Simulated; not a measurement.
# CrRe3: a listed cell, distorted in several ways

How do energy, forces, pressure and gap of CrRe3 change under swapped elements? Each case is one self-consistent run.

Computed with an electronic-structure code (DFT PBEsol, scalar-relativistic, plane waves, PAW, unless a step's input says otherwise).

2 further runs of the same task are left out: 1 for a known fault of the program, 1 set aside as unsound or not needed.

## (1) Starting point

It takes space group Pm-3m (No. 221, cubic). Conventional cell: a = 3.864 Å, b = 3.864 Å, c = 3.864 Å, α = 90.00°, β = 90.00°, γ = 90.00°. Cr (site symmetry m-3m) is surrounded by 12 Re at 2.73 Å. Around Re (site symmetry 4/mmm) lie 4 Cr at 2.73 Å and 8 Re at 2.73 Å.

Structure file:

```
Cr Re
1.0
     3.86355    0.00000    0.00000
     0.00000    3.86355    0.00000
     0.00000    0.00000    3.86355
Cr Re
1 3
Direct
  0.00000 0.00000 0.00000
  0.00000 0.50000 0.50000
  0.50000 0.00000 0.50000
  0.50000 0.50000 0.00000
```

The structure comes from the Materials Project (structure only).

## (2) Substitution of an element, cell strained: Re → Ta, first probe

Against the listed cell: Ta takes all sites of Re, and lengths are scaled by 1.058 as a first guess of the size; strain xx, yy, zz, yz, xz, xy = -2.2, -2.2, -2.2, +0.0, +0.0, +0.0 %.

Input file input.yaml:

```yaml
crystal:
  lattice:
    - [3.9982272892, 0.0, 0.0]
    - [0.0, 3.9982272892, 0.0]
    - [0.0, 0.0, 3.9982272892]
  atoms:
    - { symbol: Cr, position: [0.0, 0.0, 0.0], spin: 3.0 }
    - { symbol: Ta, position: [0.0, 0.5, 0.5] }
    - { symbol: Ta, position: [0.5, 0.0, 0.5] }
    - { symbol: Ta, position: [0.5, 0.5, 0.0] }
basis:
  ecutwfc: 420
kpoints:
  mp_grid: { grid: [4, 4, 4] }
hamiltonian:
  xc: pbesol
scf:
  occupations: { method: gaussian, width: 0.1 }
  lower_state_search: "off"
output:
  forces: true
  stress: true
  eigenvalues: true
  populations: true
magnetization:
  spin_polarized: true
```

Command:

```console
$ dft run input.yaml --threads 1 --pin off --max-ram 2560MiB --backend cpu --events-out ev --progress --plain --runs-dir out
```

The log of the run, cut to the lines that bear on the results:

```text
[...]
SCF converged after 46 iterations
Stability not told: the lowest value that the SCF's own minimisation read on its close, 1.2e-1 (residual 2.6e-7), is positive but too near zero to vouch for directions that it does not look along: no lower mode is shown, and none is ruled out
Magnetization: 0.2254 μB (26.6127 up, 26.3873 down)
Absolute magnetization: 0.4729 μB (∫|ρ↑−ρ↓|, with the PAW one-centre terms)
Spin contamination: 0.0463 ħ² per cell (⟨S²⟩ above its minimum at these occupations)
Per-site moments (μB) at R_I (Å): [(0.326309393463146, 1.1662091219288513), (-0.03071733654664109, 1.1662091219288513), (-0.030717336546641077, 1.1662091219288513), (-0.030717336546640984, 1.1662091219288513)]
Free energy (F): -32766.915965 eV
[...]
E sigma→0 (E₀):  -32766.897805 eV
Entropy (-TS):   -0.036321 eV (-9.080 meV/atom)
Fermi energy:    19.341463 eV
[...]
--- Forces (eV/Å), atoms counted from 1 ---
  atom   1  Cr     0.00000000    -0.00000000     0.00000000
  atom   2  Ta     0.00000000    -0.00000000     0.00000000
  atom   3  Ta     0.00000000    -0.00000000     0.00000000
  atom   4  Ta     0.00000000    -0.00000000    -0.00000000
[...]
--- Stress (GPa, compression-positive) ---
        8.912575       0.000000       0.000000
       -0.000000       8.912575       0.000000
        0.000000       0.000000       8.912575
  P = ⅓ Tr σ = 8.9126 GPa (89.126 kbar)
--- Band table (eV; the first three rows and the last of 20) ---
[...]
--- Löwdin populations: 4 sites ---
  site symbol       q [e]    m [muB]
     0     Cr     13.9190     0.3523
     1     Ta     12.9040    -0.0427
     2     Ta     12.9040    -0.0427
     3     Ta     12.9040    -0.0427
  spilling = 0.006961 (of n_electrons = 53.000000)
```

Wall time 14 s (1 thread of an x86-64 CPU, shared host); peak memory 0.47 GiB.

By site:

```tsv
atom	moment in the atom's sphere (μB)	Löwdin electrons
Cr1	0.33	13.92
Ta2	-0.03	12.90
Ta3	-0.03	12.90
Ta4	-0.03	12.90
```

The Löwdin counts miss 0.37 of the 53 electrons, which the atomic orbitals do not span, so they are no charges.

## (3) One element swapped, cell strained: Re → Ta

input.yaml, as its differences from that of step 2:

```diff
@@ -6,3 +6,3 @@
   atoms:
-    - { symbol: Cr, position: [0.0, 0.0, 0.0], spin: 3.0 }
+    - { symbol: Cr, position: [0.0, 0.0, 0.0], spin: 0.36 }
     - { symbol: Ta, position: [0.0, 0.5, 0.5] }
@@ -13,3 +13,3 @@
 kpoints:
-  mp_grid: { grid: [4, 4, 4] }
+  mp_grid: { grid: [10, 10, 10] }
 hamiltonian:
@@ -18,3 +18,2 @@
   occupations: { method: gaussian, width: 0.1 }
-  lower_state_search: "off"
 output:
```

Command:

```console
$ dft run input.yaml --threads 1 --pin off --max-ram 2560MiB --backend cpu --events-out ev --progress --plain --runs-dir out
```

The log of the run:

```text
Warning: RAYON_NUM_THREADS=1 ignored (pool sized by the plan → 1); use --threads N
Engine: dft, x86_64-unknown-linux-gnu
Pseudopotentials: kind: paw
Pseudopotential: Cr, paw, valence charge 14, recommended cutoff 420 eV (normal), Cr.paw
Pseudopotential: Ta, paw, valence charge 13, recommended cutoff 420 eV (normal), Ta.paw
Functional definition: PBEsol
  exchange = pbesol_x
  correlation = pbesol_c
Crystal: 4 atoms, lattice volume = 63.915 Å³
Basis set: ecut = 420 eV, 1237 PW (Γ), exchange–correlation on 54×54×54 points (8 copies of the dense FFT grid, shifted against one another)
Bands: 33, of which v1, the nominal top of the filled ones, is band 27 counted from 1 (26 counted from 0)
Symmetry: 48 space group operations
Space group: Pm-3m (ITA 221), of the structure as read, at distance tolerance 4.0e-5 Å
Magnetic group: BNS 221.92 (UNI 1594), of the structure as read, at distance tolerance 4.0e-5 Å
k-points: 56 of 1000
Non-local potential: Cr, projectors of the file, l = 0: 3, l = 1: 2, l = 2: 3, l = 3: 1
Non-local potential: Ta, projectors of the file, l = 0: 3, l = 1: 2, l = 2: 2, l = 3: 1
PAW form: soft (Blöchl's): semilocal exchange-correlation on the pseudo side does not see the compensation charge
PAW frozen core: Cr, regenerated for the run's functional, and the local potential with it (the file was generated under x = pbe(κ = 0.804, μ = 0.2195149727645171), c = pbe(β = 0.06672455060314922))
PAW frozen core: Ta, regenerated for the run's functional, and the local potential with it (the file was generated under x = pbe(κ = 0.804, μ = 0.2195149727645171), c = pbe(β = 0.06672455060314922))
PAW one-centre angular grid: Cr, 590 points (default); XC on 64 Gauss nodes
PAW one-centre angular grid: Ta, 590 points (default); XC on 64 Gauss nodes
Initial density: superposition of atomic densities (chi_scale 0.1, normalization cell)
Starting moments: Σ|m| = 0.36 μB on 1 of 4 sites
Initial wavefunctions: pseudopotential atomic-orbital guess
Functional: x = pbesol(κ = 0.804, μ = 0.12345679012345678), c = pbesol(β = 0.046)
SCF iter   1: F=—  HF=-32767.507056 eV  |F-HF|=—  |Δ(HF+E_count)|=         —  Δρ=8.92e-2 (↑8.92e-2 ↓7.76e-2)  dr2=2.08e1  dr2_m=2.25e-2  M=0.152 μB ∫|m|=0.234 μB  β_m=0.30  ethr=3.10e-3  ⟨swp⟩=4.8  Hψ=12722  notcnv=0
Mixer restart at iter 1: flushing history
preconditioner: auto → Kerker (q_TF=auto, 2.644 Å⁻¹)  [metal: Δε(μ)=0.004 eV  Ē_g=4.225 eV  σ=0.100 eV  W_gap=0.02  n_scr=18 (ndim 8)  ℏωp=21.3 eV  f_vac=0.000  D(μ)=4.22/eV (n_scr^D=32)]
spin=Collinear: Kerker preconditioning applied to the charge; magnetization (m = ρ↑ − ρ↓) channel mixes plain (no charge-response kernel on spin).
SCF iter   2: F=—  HF=-32767.555332 eV  |F-HF|=—  |Δ(HF+E_count)|=   4.83e-2  Δρ=2.95e-2 (↑2.95e-2 ↓2.60e-2)  dr2=2.21e0  dr2_m=3.95e-3  M=0.195 μB ∫|m|=0.247 μB  β_m=0.35  ethr=3.10e-3  ⟨swp⟩=3.2  Hψ=8713  notcnv=0  defer=106
SCF iter   3: F=—  HF=-32767.024772 eV  |F-HF|=—  |Δ(HF+E_count)|=   5.31e-1  Δρ=1.43e-2 (↑1.43e-2 ↓1.42e-2)  dr2=3.73e-1  dr2_m=4.25e-4  M=0.243 μB ∫|m|=0.309 μB  β_m=0.66  ethr=3.10e-3  ⟨swp⟩=2.4  Hψ=5446  notcnv=0  defer=114
SCF iter   4: F=—  HF=-32766.975320 eV  |F-HF|=—  |Δ(HF+E_count)|=   4.95e-2  Δρ=7.65e-3 (↑7.65e-3 ↓2.69e-3)  dr2=8.81e-2  dr2_m=5.53e-3  M=0.346 μB ∫|m|=0.446 μB  β_m=0.83  ethr=7.04e-4  ⟨swp⟩=2.2  Hψ=7341  notcnv=0  defer=109
SCF iter   5: F=—  HF=-32767.024656 eV  |F-HF|=—  |Δ(HF+E_count)|=   4.93e-2  Δρ=8.34e-3 (↑8.34e-3 ↓1.01e-3)  dr2=6.46e-2  dr2_m=1.02e-2  M=0.447 μB ∫|m|=0.572 μB  β_m=0.90  ethr=1.66e-4  ⟨swp⟩=2.0  Hψ=4638  notcnv=0  defer=108
SCF iter   6: F=—  HF=-32767.002859 eV  |F-HF|=—  |Δ(HF+E_count)|=   2.18e-2  Δρ=6.39e-3 (↑2.45e-3 ↓6.39e-3)  dr2=6.13e-2  dr2_m=2.44e-3  M=0.540 μB ∫|m|=0.715 μB  β_m=0.95  ethr=1.22e-4  ⟨swp⟩=2.4  Hψ=6951  notcnv=0  defer=109
SCF iter   7: F=—  HF=-32767.018806 eV  |F-HF|=—  |Δ(HF+E_count)|=   1.59e-2  Δρ=3.56e-3 (↑2.48e-3 ↓3.56e-3)  dr2=2.58e-3  dr2_m=5.08e-3  M=0.589 μB ∫|m|=0.789 μB  β_m=0.37  ethr=1.16e-4  ⟨swp⟩=2.1  Hψ=5280  notcnv=0  defer=107
SCF iter   8: F=—  HF=-32767.023939 eV  |F-HF|=—  |Δ(HF+E_count)|=   5.13e-3  Δρ=2.96e-3 (↑2.48e-3 ↓2.96e-3)  dr2=2.79e-3  dr2_m=4.06e-3  M=0.656 μB ∫|m|=0.895 μB  β_m=0.99  ethr=4.86e-6  ⟨swp⟩=2.0  Hψ=5456  notcnv=0  defer=107
SCF iter   9: F=—  HF=-32767.025116 eV  |F-HF|=—  |Δ(HF+E_count)|=   1.18e-3  Δρ=4.47e-3 (↑4.47e-3 ↓2.58e-3)  dr2=2.60e-3  dr2_m=6.85e-3  M=0.599 μB ∫|m|=0.801 μB  β_m=0.09  ethr=4.86e-6  ⟨swp⟩=1.8  Hψ=5319  notcnv=0  defer=106
SCF iter  10: F=—  HF=-32767.024877 eV  |F-HF|=—  |Δ(HF+E_count)|=   2.39e-4  Δρ=2.93e-3 (↑2.93e-3 ↓2.39e-3)  dr2=6.65e-4  dr2_m=3.89e-3  M=0.624 μB ∫|m|=0.851 μB  β_m=0.74  ethr=4.86e-6  ⟨swp⟩=2.0  Hψ=6675  notcnv=0  defer=106
SCF iter  11: F=—  HF=-32767.025158 eV  |F-HF|=—  |Δ(HF+E_count)|=   2.81e-4  Δρ=1.55e-3 (↑1.55e-3 ↓1.27e-3)  dr2=1.87e-4  dr2_m=1.14e-3  M=0.844 μB ∫|m|=1.210 μB  β_m=0.68  ethr=1.25e-6  ⟨swp⟩=3.0  Hψ=7880  notcnv=0  defer=106
SCF iter  12: F=—  HF=-32767.026697 eV  |F-HF|=—  |Δ(HF+E_count)|=   1.54e-3  Δρ=1.46e-3 (↑1.46e-3 ↓9.46e-4)  dr2=2.51e-4  dr2_m=8.08e-4  M=1.130 μB ∫|m|=1.606 μB  β_m=0.72  ethr=3.52e-7  ⟨swp⟩=3.3  Hψ=8300  notcnv=0  defer=105
SCF iter  13: F=—  HF=-32767.027905 eV  |F-HF|=—  |Δ(HF+E_count)|=   1.21e-3  Δρ=1.28e-3 (↑1.28e-3 ↓1.14e-3)  dr2=5.15e-4  dr2_m=7.18e-4  M=1.518 μB ∫|m|=2.065 μB  β_m=0.86  ethr=3.52e-7  ⟨swp⟩=3.4  Hψ=8553  notcnv=0  defer=111
SCF iter  14: F=-32767.026549 eV  HF=-32767.027121 eV  |F-HF|=5.72e-4  |Δ(HF+E_count)|=   7.84e-4  Δρ=1.78e-3 (↑1.78e-3 ↓1.06e-3)  dr2=5.43e-4  dr2_m=1.09e-3  M=1.228 μB ∫|m|=1.726 μB  β_m=0.86  ethr=3.52e-7  ⟨swp⟩=3.2  Hψ=8477  notcnv=0  defer=104
SCF iter  15: F=-32767.026975 eV  HF=-32767.027051 eV  |F-HF|=7.68e-5  |Δ(HF+E_count)|=   6.98e-5  Δρ=1.08e-3 (↑1.08e-3 ↓1.04e-3)  dr2=3.61e-5  dr2_m=6.48e-4  M=1.242 μB ∫|m|=1.742 μB  β_m=0.93  ethr=3.52e-7  ⟨swp⟩=2.0  Hψ=6923  notcnv=0  defer=101
SCF iter  16: F=-32767.026967 eV  HF=-32767.027051 eV  |F-HF|=8.39e-5  |Δ(HF+E_count)|=  6.55e-10  Δρ=1.14e-3 (↑1.14e-3 ↓1.04e-3)  dr2=3.63e-5  dr2_m=6.86e-4  M=1.241 μB ∫|m|=1.740 μB  β_m=0.97  ethr=6.81e-8  ⟨swp⟩=2.0  Hψ=4292  notcnv=0  defer=101
SCF iter  17: F=-32767.027164 eV  HF=-32767.027348 eV  |F-HF|=1.83e-4  |Δ(HF+E_count)|=   2.96e-4  Δρ=1.39e-3 (↑1.39e-3 ↓1.14e-3)  dr2=1.58e-4  dr2_m=8.87e-4  M=1.316 μB ∫|m|=1.834 μB  β_m=0.39  ethr=6.81e-8  ⟨swp⟩=3.0  Hψ=7644  notcnv=0  defer=101
SCF iter  18: F=-32767.027743 eV  HF=-32767.027817 eV  |F-HF|=7.33e-5  |Δ(HF+E_count)|=   4.69e-4  Δρ=1.14e-3 (↑1.09e-3 ↓1.14e-3)  dr2=4.97e-5  dr2_m=7.15e-4  M=1.415 μB ∫|m|=1.913 μB  β_m=0.66  ethr=6.81e-8  ⟨swp⟩=3.0  Hψ=7790  notcnv=0  defer=103
SCF iter  19: F=-32767.028174 eV  HF=-32767.028191 eV  |F-HF|=1.71e-5  |Δ(HF+E_count)|=   3.75e-4  Δρ=3.96e-4 (↑3.96e-4 ↓2.66e-4)  dr2=4.55e-5  dr2_m=5.65e-5  M=1.568 μB ∫|m|=2.063 μB  β_m=1.00  ethr=6.81e-8  ⟨swp⟩=3.1  Hψ=7957  notcnv=0  defer=104
SCF iter  20: F=-32767.028217 eV  HF=-32767.028228 eV  |F-HF|=1.09e-5  |Δ(HF+E_count)|=   3.62e-5  Δρ=3.48e-4 (↑3.48e-4 ↓3.33e-4)  dr2=8.41e-7  dr2_m=6.79e-5  M=1.580 μB ∫|m|=2.050 μB  β_m=1.00  ethr=6.81e-8  ⟨swp⟩=2.0  Hψ=6737  notcnv=0  defer=103
SCF iter  21: F=-32767.028070 eV  HF=-32767.028198 eV  |F-HF|=1.28e-4  |Δ(HF+E_count)|=   2.96e-5  Δρ=1.23e-3 (↑1.23e-3 ↓1.14e-3)  dr2=7.59e-6  dr2_m=8.22e-4  M=1.684 μB ∫|m|=2.161 μB  β_m=1.00  ethr=1.59e-9  ⟨swp⟩=4.8  Hψ=11284  notcnv=0  defer=103
SCF iter  22: F=-32767.028218 eV  HF=-32767.028227 eV  |F-HF|=8.95e-6  |Δ(HF+E_count)|=   2.88e-5  Δρ=3.16e-4 (↑3.16e-4 ↓3.16e-4)  dr2=2.77e-7  dr2_m=5.84e-5  M=1.580 μB ∫|m|=2.051 μB  β_m=0.83  ethr=1.59e-9  ⟨swp⟩=4.8  Hψ=11299  notcnv=0  defer=102
SCF iter  23: F=-32767.028234 eV  HF=-32767.028234 eV  |F-HF|=2.51e-7  |Δ(HF+E_count)|=   7.71e-6  Δρ=4.25e-5 (↑3.09e-5 ↓4.25e-5)  dr2=1.31e-7  dr2_m=7.83e-7  M=1.611 μB ∫|m|=2.083 μB  β_m=0.92  ethr=5.23e-10  ⟨swp⟩=4.1  Hψ=8993  notcnv=0  defer=102
SCF iter  24: F=-32767.028234 eV  HF=-32767.028234 eV  |F-HF|=1.01e-7  |Δ(HF+E_count)|=   1.21e-8  Δρ=3.45e-5 (↑3.24e-5 ↓3.45e-5)  dr2=9.94e-9  dr2_m=6.55e-7  M=1.605 μB ∫|m|=2.077 μB  β_m=0.79  ethr=2.47e-10  ⟨swp⟩=3.0  Hψ=7886  notcnv=0  defer=102
SCF iter  25: F=-32767.028235 eV  HF=-32767.028235 eV  |F-HF|=2.69e-8  |Δ(HF+E_count)|=   6.91e-8  Δρ=1.77e-5 (↑1.59e-5 ↓1.77e-5)  dr2=6.09e-9  dr2_m=1.64e-7  M=1.607 μB ∫|m|=2.078 μB  β_m=0.88  ethr=1.87e-11  ⟨swp⟩=3.0  Hψ=7827  notcnv=0  defer=102
SCF iter  26: F=-32767.028235 eV  HF=-32767.028235 eV  |F-HF|=5.48e-9  |Δ(HF+E_count)|=   2.04e-8  Δρ=4.63e-6 (↑2.16e-6 ↓4.63e-6)  dr2=6.90e-9  dr2_m=6.66e-9  M=1.608 μB ∫|m|=2.079 μB  β_m=0.65  ethr=1.15e-11  ⟨swp⟩=3.0  Hψ=7799  notcnv=0  defer=102
SCF iter  27: F=-32767.028235 eV  HF=-32767.028235 eV  |F-HF|=2.30e-8  |Δ(HF+E_count)|=   4.21e-9  Δρ=2.50e-6 (↑2.50e-6 ↓2.30e-6)  dr2=2.43e-8  dr2_m=2.12e-11  M=1.608 μB ∫|m|=2.080 μB  ethr=1.15e-11  ⟨swp⟩=5.3  Hψ=11893  notcnv=0
SCF 1 converged in 27 iterations: F = -32767.028235 eV  dr2 = 2.43e-8
at 5 of the mixer's solves, the last at iteration 18, it left a direction of its history that read negative out of its fit and stepped the other way along it
SCF converged after 27 iterations
Magnetization: 1.6079 μB (27.3040 up, 25.6960 down)
Absolute magnetization: 2.0816 μB (∫|ρ↑−ρ↓|, with the PAW one-centre terms)
Spin contamination: 0.2630 ħ² per cell (⟨S²⟩ above its minimum at these occupations)
Per-site moments (μB) at R_I (Å): [(1.6876782076341101, 1.1662091219288513), (-0.05243035165011614, 1.1662091219288513), (-0.05243035165011619, 1.1662091219288513), (-0.052430351650115774, 1.1662091219288513)]
Free energy (F): -32767.028235 eV
Harris-Foulkes:  -32767.028235 eV  (|F-HF|=2.30e-8)
Internal energy: -32766.998246 eV  (E = F + TS)
E sigma→0 (E₀):  -32767.013240 eV
Entropy (-TS):   -0.029988 eV (-7.497 meV/atom)
Fermi energy:    19.443494 eV
--- Per-component energies (eV) ---
  E_band       = -427.216173
  E_kinetic    = 1447.495486
  E_local      = -2911.580910  (includes V_loc(G=0)·N_el)
  E_nonlocal   = 135.806601
  E_hartree    = 1139.286847
  E_xc         = -791.510217
  E_vxc        = -791.509245  (∫ρ·V_xc dr)
  E_paw        = -25986.330821  (= ΣΔE_a)
  E_vpaw       = -586.008069  (= ΣTr[D̂ρ^β])
  E_aug_tail   = 0.000783  (compensation charges beyond the density's cutoff)
  E_ewald      = -5800.966954
  E_core_change = 0.800939  (= ΣΔE_core)
  E_smearing   = -0.029988  (= −TS)
  E_closure    = 0.000000  (closes the sum)
  Σ components = -32767.028235   (vs F -32767.028235, Δ=0.00e0)
--- Forces (eV/Å), atoms counted from 1 ---
  atom   1  Cr    -0.00000000    -0.00000000     0.00000000
  atom   2  Ta     0.00000000     0.00000000    -0.00000000
  atom   3  Ta     0.00000000    -0.00000000    -0.00000000
  atom   4  Ta     0.00000000     0.00000000    -0.00000000
  max |Σ_I F_I| component: 3.05e-29 eV/Å
--- Stress (GPa, compression-positive) ---
       10.548275      -0.000000       0.000000
       -0.000000      10.548275       0.000000
       -0.000000       0.000000      10.548275
  P = ⅓ Tr σ = 10.5483 GPa (105.483 kbar)
--- Band table (eV; the first three rows and the last of 112) ---
  k-point 0 ↑: bands = ["-52.3344", "-47.8300", "-47.6522", "-47.6522", "-23.8061", "-23.8061", "-23.8061", "-14.9110", "-14.9110", "-14.9110", "-14.1835", "-14.1835", "-14.1835", "-13.7894", "-13.7894", "-13.7894", "11.0923", "14.1443", "14.9184", "14.9184", "15.7061", "15.7061", "15.7061", "19.1615", "19.1615", "19.1615", "20.9222", "20.9222", "22.7321", "22.7321", "22.7321", "23.6925", "23.6925"]
  k-point 1 ↑: bands = ["-52.3343", "-47.8262", "-47.6561", "-47.6522", "-23.8060", "-23.8059", "-23.8059", "-14.8963", "-14.8963", "-14.8883", "-14.1892", "-14.1892", "-14.1864", "-13.8222", "-13.8014", "-13.8014", "11.2406", "14.2569", "14.9696", "15.0423", "15.7727", "15.8044", "15.8044", "19.0544", "19.2223", "19.2223", "20.7454", "20.9430", "22.0584", "22.0584", "22.4394", "23.6406", "24.1270"]
  k-point 2 ↑: bands = ["-52.3342", "-47.8153", "-47.6672", "-47.6520", "-23.8057", "-23.8055", "-23.8055", "-14.8550", "-14.8550", "-14.8214", "-14.2072", "-14.2072", "-14.1941", "-13.9157", "-13.8326", "-13.8326", "11.6706", "14.5632", "15.1033", "15.3927", "15.9696", "16.0942", "16.0942", "18.7503", "19.3769", "19.3769", "20.2399", "21.0069", "21.0855", "21.0855", "21.7805", "23.5199", "23.6414"]
  k-point 55 ↓: bands = ["-50.6630", "-47.7339", "-47.7339", "-47.7339", "-22.1687", "-22.1687", "-22.1687", "-15.3581", "-14.8253", "-14.8253", "-14.8253", "-13.8656", "-13.8656", "-13.8421", "-13.8421", "-13.8421", "14.7133", "14.8196", "14.8196", "14.8196", "19.5881", "19.5881", "19.5881", "19.5908", "19.5908", "19.5908", "19.7295", "19.7295", "20.3595", "20.3595", "20.3595", "20.9135", "23.7857"]
--- Löwdin populations: 4 sites ---
  site symbol       q [e]    m [muB]
     0     Cr     13.8455     1.8339
     1     Ta     12.9314    -0.0816
     2     Ta     12.9314    -0.0816
     3     Ta     12.9314    -0.0816
  spilling = 0.006796 (of n_electrons = 53.000000)
```

Run time: 20 s. Hardware: 1 thread of an x86-64 CPU, shared host; peak memory 0.53 GiB.

Site by site:

```tsv
atom	moment in the atom's sphere (μB)	Löwdin electrons
Cr1	1.69	13.85
Ta2	-0.05	12.93
Ta3	-0.05	12.93
Ta4	-0.05	12.93
```

The Löwdin counts miss 0.36 of the 53 electrons, which the atomic orbitals do not span, so they are no charges.

## (4) Substitution of an element, cell strained: Cr → Ti, first probe

What differs from the listed cell: Ti takes all sites of Cr, and lengths are scaled by 1.021 as a first guess of the size; strain xx, yy, zz, yz, xz, xy = -1.9, -1.9, -1.9, +0.0, +0.0, +0.0 %.

Input file input.yaml:

```yaml
crystal:
  lattice:
    - [3.8714009876, 0.0, 0.0]
    - [0.0, 3.8714009876, 0.0]
    - [0.0, 0.0, 3.8714009876]
  atoms:
    - { symbol: Ti, position: [0.0, 0.0, 0.0] }
    - { symbol: Re, position: [0.0, 0.5, 0.5] }
    - { symbol: Re, position: [0.5, 0.0, 0.5] }
    - { symbol: Re, position: [0.5, 0.5, 0.0] }
basis:
  ecutwfc: 420
kpoints:
  mp_grid: { grid: [6, 6, 6] }
hamiltonian:
  xc: pbesol
scf:
  occupations: { method: gaussian, width: 0.1 }
output:
  forces: true
  stress: true
  eigenvalues: true
```

Command:

```console
$ dft run input.yaml --threads 1 --pin off --max-ram 2560MiB --backend cpu --events-out ev --progress --plain --runs-dir out
```

The log of the run, cut to the lines that bear on the results:

```text
[...]
SCF converged after 6 iterations
Free energy (F): -34685.342632 eV
[...]
E sigma→0 (E₀):  -34685.333265 eV
Entropy (-TS):   -0.018735 eV (-4.684 meV/atom)
Fermi energy:    22.180674 eV
[...]
--- Forces (eV/Å), atoms counted from 1 ---
  atom   1  Ti     0.00000000     0.00000000     0.00000000
  atom   2  Re     0.00000000     0.00000000     0.00000000
  atom   3  Re     0.00000000    -0.00000000     0.00000000
  atom   4  Re    -0.00000000    -0.00000000     0.00000000
[...]
--- Stress (GPa, compression-positive) ---
        6.471971      -0.000000       0.000000
       -0.000000       6.471971       0.000000
        0.000000       0.000000       6.471971
  P = ⅓ Tr σ = 6.4720 GPa (64.720 kbar)
--- Band table (eV; the first three rows and the last of 20) ---
[...]
```

It took 1.1 s on 1 thread of an x86-64 CPU, shared host; peak memory 0.4 GiB.

[end of part 1 of 2]
